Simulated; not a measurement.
# TiC: stress in a strained cell

TiC is deformed so: equal xx and yy strain of -3 %. What stress and forces result, by LAPW, PAW and all-electron datasets made for the crystal?

Method: DFT PBEsol, scalar-relativistic.

## Step 1: The structure to begin with

The structure is cubic, space group Fm-3m (No. 225). The conventional cell has a = 4.328 Å, b = 4.328 Å, c = 4.328 Å, α = 90.00°, β = 90.00°, γ = 90.00°. Ti (site symmetry m-3m) has 6 C at 2.16 Å as nearest neighbours. Around C (site symmetry m-3m) lie 6 Ti at 2.16 Å.

As a file:

```cif
data_structure
_symmetry_space_group_name_H-M 'Fm-3m'
_symmetry_Int_Tables_number 225
_cell_length_a 4.3280
_cell_length_b 4.3280
_cell_length_c 4.3280
_cell_angle_alpha 90.000
_cell_angle_beta 90.000
_cell_angle_gamma 90.000
_cell_volume 81.07
loop_
_atom_site_label
_atom_site_type_symbol
_atom_site_symmetry_multiplicity
_atom_site_Wyckoff_symbol
_atom_site_fract_x
_atom_site_fract_y
_atom_site_fract_z
_atom_site_occupancy
Ti1 Ti 4 a 0.00000 0.00000 0.00000 1
C1 C 4 b 0.50000 0.00000 0.00000 1
```

The file gives the conventional cell by its symmetry; the runs use the cell typed in the input.

Atoms are numbered in the order of the input: Ti1, C2.

## Step 2: After the deformation

Space group Fm-3m before, I4/mmm after.

## Step 3: Full-potential LAPW

File input.yaml:

```yaml
crystal:
  lattice:
    - [0.0, 2.09908, 2.164]
    - [2.09908, 0.0, 2.164]
    - [2.09908, 2.09908, 0.0]
  atoms:
    - { symbol: Ti, position: [0.0, 0.0, 0.0] }
    - { symbol: C, position: [0.5, 0.5, 0.5] }
kpoints:
  mp_grid: { grid: [16, 16, 16] }
  band_path:
    path:
      - [0.0, 0.0, 0.0]
      - [0.0, 0.5, 0.5]
      - [0.25, 0.75, 0.5]
      - [0.0, 0.5, 0.0]
      - [0.0, 0.0, 0.0]
      - [0.5, 0.5, 0.0]
      - [0.3676125, 0.6323875, 0.0]
      - [-0.3676125, 0.3676125, 0.0]
      - [0.0, 0.0, 0.0]
    npoints: 5
scf:
  occupations: { method: fermi_dirac, width: 0.03 }
hamiltonian:
  xc: pbesol
  pseudopotentials: { kind: all_electron, lapw: { basis_error: 0.001 } }
output:
  forces: true
  stress: true
  eigenvalues: true
```

Command:

```
> dft run input.yaml --threads 1 --pin off --max-ram 3072MiB --backend cpu --events-out ev --progress --plain --runs-dir out
```

The log of the run, shortened:

```text
LAPW: plane waves up to 9.327 Å⁻¹, error target 1.0e-3 eV per atom; small_component_spin mean_spin; C in spheres of 0.910 Å, 6 of its electrons in bands, Dirac shells []; Ti in spheres of 1.189 Å, 18 of its electrons in bands, Dirac shells []
[...]
Pseudopotentials: kind: all_electron
Pseudopotential: Ti, LAPW, valence charge 18, Koelling and Harmon's equation, gaussian nucleus
Pseudopotential: C, LAPW, valence charge 6, Koelling and Harmon's equation, gaussian nucleus
Functional definition: PBEsol
[...]
Crystal: 2 atoms, lattice volume = 19.070 Å³
Basis set: ecut = 331.43667737448436 eV, 267 PW (Γ), exchange–correlation at level 2
Bands: 16, of which v1, the nominal top of the filled ones, is band 12 counted from 1 (11 counted from 0)
Symmetry: 16 space group operations
Space group: I4/mmm (ITA 139), of the structure as read, at distance tolerance 2.7e-5 Å
k-points: 349 of 4096
[...]
SCF iter   1: F=—  HF=-24244.197747 eV  |F-HF|=—  |Δ(HF+E_count)|=         —  Δρ=1.62e-1  dr2=6.00e0  ethr=2.50e-2  ⟨swp⟩=2.0  Hψ=35279  notcnv=0
[...]
the basis was enlarged: its passes take 109.6 KiB over the memory plan, 1 of 1 planned eigensolver slots
[...]
SCF iter   8: F=-24241.984920 eV  HF=-24241.984920 eV  |F-HF|=4.86e-8  |Δ(HF+E_count)|=   2.76e-7  Δρ=9.23e-6  dr2=1.77e-8  ethr=1.31e-9  ⟨swp⟩=2.0  Hψ=15729  notcnv=0
[...]
the search or the solves at the SCF's close seem to have found levels that the self-consistency loop had missed (the run counts 1). By its estimate they hold under 1e-12 electrons; where the run keeps them, the occupations were computed again with them
NSCF: frozen V_eff on 41 k-points
SCF converged after 8 iterations
Free energy (F): -24241.984920 eV
[...]
E sigma→0 (E₀):  -24241.984549 eV
Entropy (-TS):   -0.000740 eV (-0.370 meV/atom)
Fermi energy:    16.148334 eV
[...]
--- Forces (eV/Å), atoms counted from 1 ---
  atom   1  Ti     0.00000000     0.00000000    -0.00000000
  atom   2  C      0.00000000     0.00000000     0.00000000
[...]
--- Stress (GPa, compression-positive) ---
       15.934673       0.000000       0.000000
        0.000000      15.934673       0.000000
        0.000000       0.000000       1.257720
  P = ⅓ Tr σ = 11.0424 GPa (110.424 kbar)
--- Band table (eV; the first three rows and the last of 349) ---
  k-point 0: bands = ["-421.2805", "-421.2513", "-421.2513", "-247.0291", "-39.9344", "-16.0618", "-16.0282", "-16.0282", "3.5034", "16.6871", "16.9422", "16.9422", "17.8539", "17.8946", "17.9953", "17.9953"]
[...]
```

It took 12 s on 1 thread of AMD EPYC 9R45 (Zen 5), shared host; peak memory 0.69 GiB.

Read from it: pressure 11.04 GPa; no gap.

## Step 4: PAW on the default files

File input.yaml:

```yaml
crystal:
  lattice:
    - [0.0, 2.09908, 2.164]
    - [2.09908, 0.0, 2.164]
    - [2.09908, 2.09908, 0.0]
  atoms:
    - { symbol: Ti, position: [0.0, 0.0, 0.0] }
    - { symbol: C, position: [0.5, 0.5, 0.5] }
kpoints:
  mp_grid: { grid: [16, 16, 16] }
scf:
  occupations: { method: fermi_dirac, width: 0.03 }
hamiltonian:
  xc: pbesol
  pseudopotentials: { kind: paw }
output:
  forces: true
  stress: true
  eigenvalues: true
  efg: { contact_densities: true }
```

Command:

```
> dft run input.yaml --threads 1 --pin off --max-ram 3072MiB --backend cpu --events-out ev --progress --plain --runs-dir out
```

The log of the run, shortened:

```text
[...]
Pseudopotentials: kind: paw
Pseudopotential: Ti, paw, valence charge 12, recommended cutoff 420 eV (normal)
Pseudopotential: C, paw, valence charge 4, recommended cutoff 420 eV (normal)
[... 1 set-up line as earlier in the session ...]
[...]
Crystal: 2 atoms, lattice volume = 19.070 Å³
Basis set: ecut = 420 eV, 347 PW (Γ), exchange–correlation on 48×48×40 points (8 copies of the dense FFT grid, shifted against one another)
Bands: 12, of which v1, the nominal top of the filled ones, is band 8 counted from 1 (7 counted from 0)
[... 2 set-up lines as earlier in the session ...]
k-points: 349 of 4096
[...]
SCF iter   1: F=—  HF=-2722.384669 eV  |F-HF|=—  |Δ(HF+E_count)|=         —  Δρ=1.07e-2  dr2=2.39e-2  ethr=1.77e-3  ⟨swp⟩=4.4  Hψ=20005  notcnv=0
[...]
Fermi energy:    15.676960 eV
[...]
--- Forces (eV/Å), atoms counted from 1 ---
  atom   1  Ti    -0.00000000     0.00000000     0.00000000
  atom   2  C      0.00000000     0.00000000    -0.00000000
[...]
--- Stress (GPa, compression-positive) ---
       15.950602       0.000000       0.000000
        0.000000      15.950602      -0.000000
        0.000000      -0.000000       1.272879
  P = ⅓ Tr σ = 11.0580 GPa (110.580 kbar)
--- PAW observables at the nuclei: V_zz in 10²¹ V/m², potentials from the cell's mean, atoms counted from 1 ---
  atom   1  Ti V_zz =    +2.610416   η = 0.0000   by run symmetry: allowed
            electrostatic potential = -2534.332837 V   contact ρ = 56640.546648 e/Å³
  atom   2  C  V_zz =    +0.328806   η = 0.0000   by run symmetry: allowed
            electrostatic potential = -423.227515 V   contact ρ = 862.890888 e/Å³
--- Band table (eV; the first three rows and the last of 349) ---
  k-point 0: bands = ["-40.4053", "-16.5309", "-16.4972", "-16.4972", "3.0312", "16.2160", "16.4708", "16.4708", "17.3824", "17.4256", "17.5245", "17.5245"]
[...]
```

It took 2.1 s on 1 thread of AMD EPYC 9R45 (Zen 5), shared host; peak memory 0.46 GiB.

Result: pressure 11.06 GPa; no gap; Vzz Ti1 2.61 (η = 0.00), C2 0.33 (η = 0.00) (10²¹ V/m²).

## Step 5: Datasets made for this crystal

input.yaml: that of step 4 with these lines changed.

```diff
@@ -14,3 +14,3 @@
   xc: pbesol
-  pseudopotentials: { kind: paw }
+  pseudopotentials: { kind: all_electron, datasets: crystal }
 output:
```

Command:

```
> dft run input.yaml --threads 1 --pin off --max-ram 3072MiB --backend cpu --events-out ev --progress --plain --runs-dir out
```

The log of the run, shortened:

```text
[...]
[... 1 set-up line as earlier in the session ...]
Pseudopotential: Ti, paw, valence charge 12, recommended cutoff 380 eV (normal), Koelling and Harmon's equation, gaussian nucleus
Pseudopotential: C, paw, valence charge 4, recommended cutoff 380 eV (normal), Koelling and Harmon's equation, gaussian nucleus
[... 1 set-up line as earlier in the session ...]
[...]
Crystal: 2 atoms, lattice volume = 19.070 Å³
Basis set: ecut = 380 eV, 331 PW (Γ), exchange–correlation on 40×40×40 points (8 copies of the dense FFT grid, shifted against one another)
Bands: 12, of which v1, the nominal top of the filled ones, is band 8 counted from 1 (7 counted from 0)
[... 2 set-up lines as earlier in the session ...]
k-points: 349 of 4096
[...]
--- Forces (eV/Å), atoms counted from 1 ---
  atom   1  Ti    -0.00000000     0.00000000    -0.00000000
  atom   2  C      0.00000000     0.00000000    -0.00000000
[...]
--- Stress (GPa, compression-positive) ---
       15.938145       0.000000       0.000000
        0.000000      15.938145       0.000000
        0.000000       0.000000       1.262501
  P = ⅓ Tr σ = 11.0463 GPa (110.463 kbar)
--- PAW observables at the nuclei: V_zz in 10²¹ V/m², potentials from the cell's mean, atoms counted from 1 ---
  atom   1  Ti V_zz =    +2.610445   η = 0.0000   by run symmetry: allowed
            electrostatic potential = -2532.792326 V   contact ρ = 56687.532278 e/Å³
  atom   2  C  V_zz =    +0.330455   η = 0.0000   by run symmetry: allowed
            electrostatic potential = -422.435265 V   contact ρ = 863.038369 e/Å³
--- Band table (eV; the first three rows and the last of 349) ---
  k-point 0: bands = ["-39.9345", "-16.0617", "-16.0283", "-16.0283", "3.5034", "16.6870", "16.9422", "16.9422", "17.8540", "17.8946"]
[...]
```

Run time: 7.2 s. Hardware: 1 thread of AMD EPYC 9R45 (Zen 5), shared host; peak memory 0.67 GiB.

Result: pressure 11.05 GPa; no gap; Vzz Ti1 2.61 (η = 0.00), C2 0.33 (η = 0.00) (10²¹ V/m²).

## Step 6: Stress and forces compared

Stress (GPa, compression positive):

```csv
method,xx,yy,zz,yz,xz,xy
LAPW,15.93,15.93,1.26,0.00,0.00,0.00
PAW,15.95,15.95,1.27,0.00,0.00,0.00
crystal datasets,15.94,15.94,1.26,0.00,0.00,0.00
```

| method | pressure (GPa) | Vzz Ti1 (10²¹ V/m²) | Vzz C2 (10²¹ V/m²) | SCF cycles, all passes |
| --- | --- | --- | --- | --- |
| LAPW | 11.04 | – | – | 8 |
| PAW | 11.06 | 2.61 | 0.33 | 6 |
| crystal datasets | 11.05 | 2.61 | 0.33 | 8 |

## Step 7: What came out

| quantity | value |
| --- | --- |
| pressure | LAPW 11.04, PAW 11.06, crystal datasets 11.05 GPa |
| largest shear or deviatoric stress (LAPW) | 9.78 GPa |

What this shows: The largest part of the stress beyond the pressure is 9.78 GPa in size, in the zz component; the atoms are carried along and not relaxed. No run of the undeformed cell stands beside it, so the pressure holds what the given cell had before the change. PAW: stress within 0.02 GPa of LAPW. Crystal datasets: stress within 0.01 GPa of LAPW.
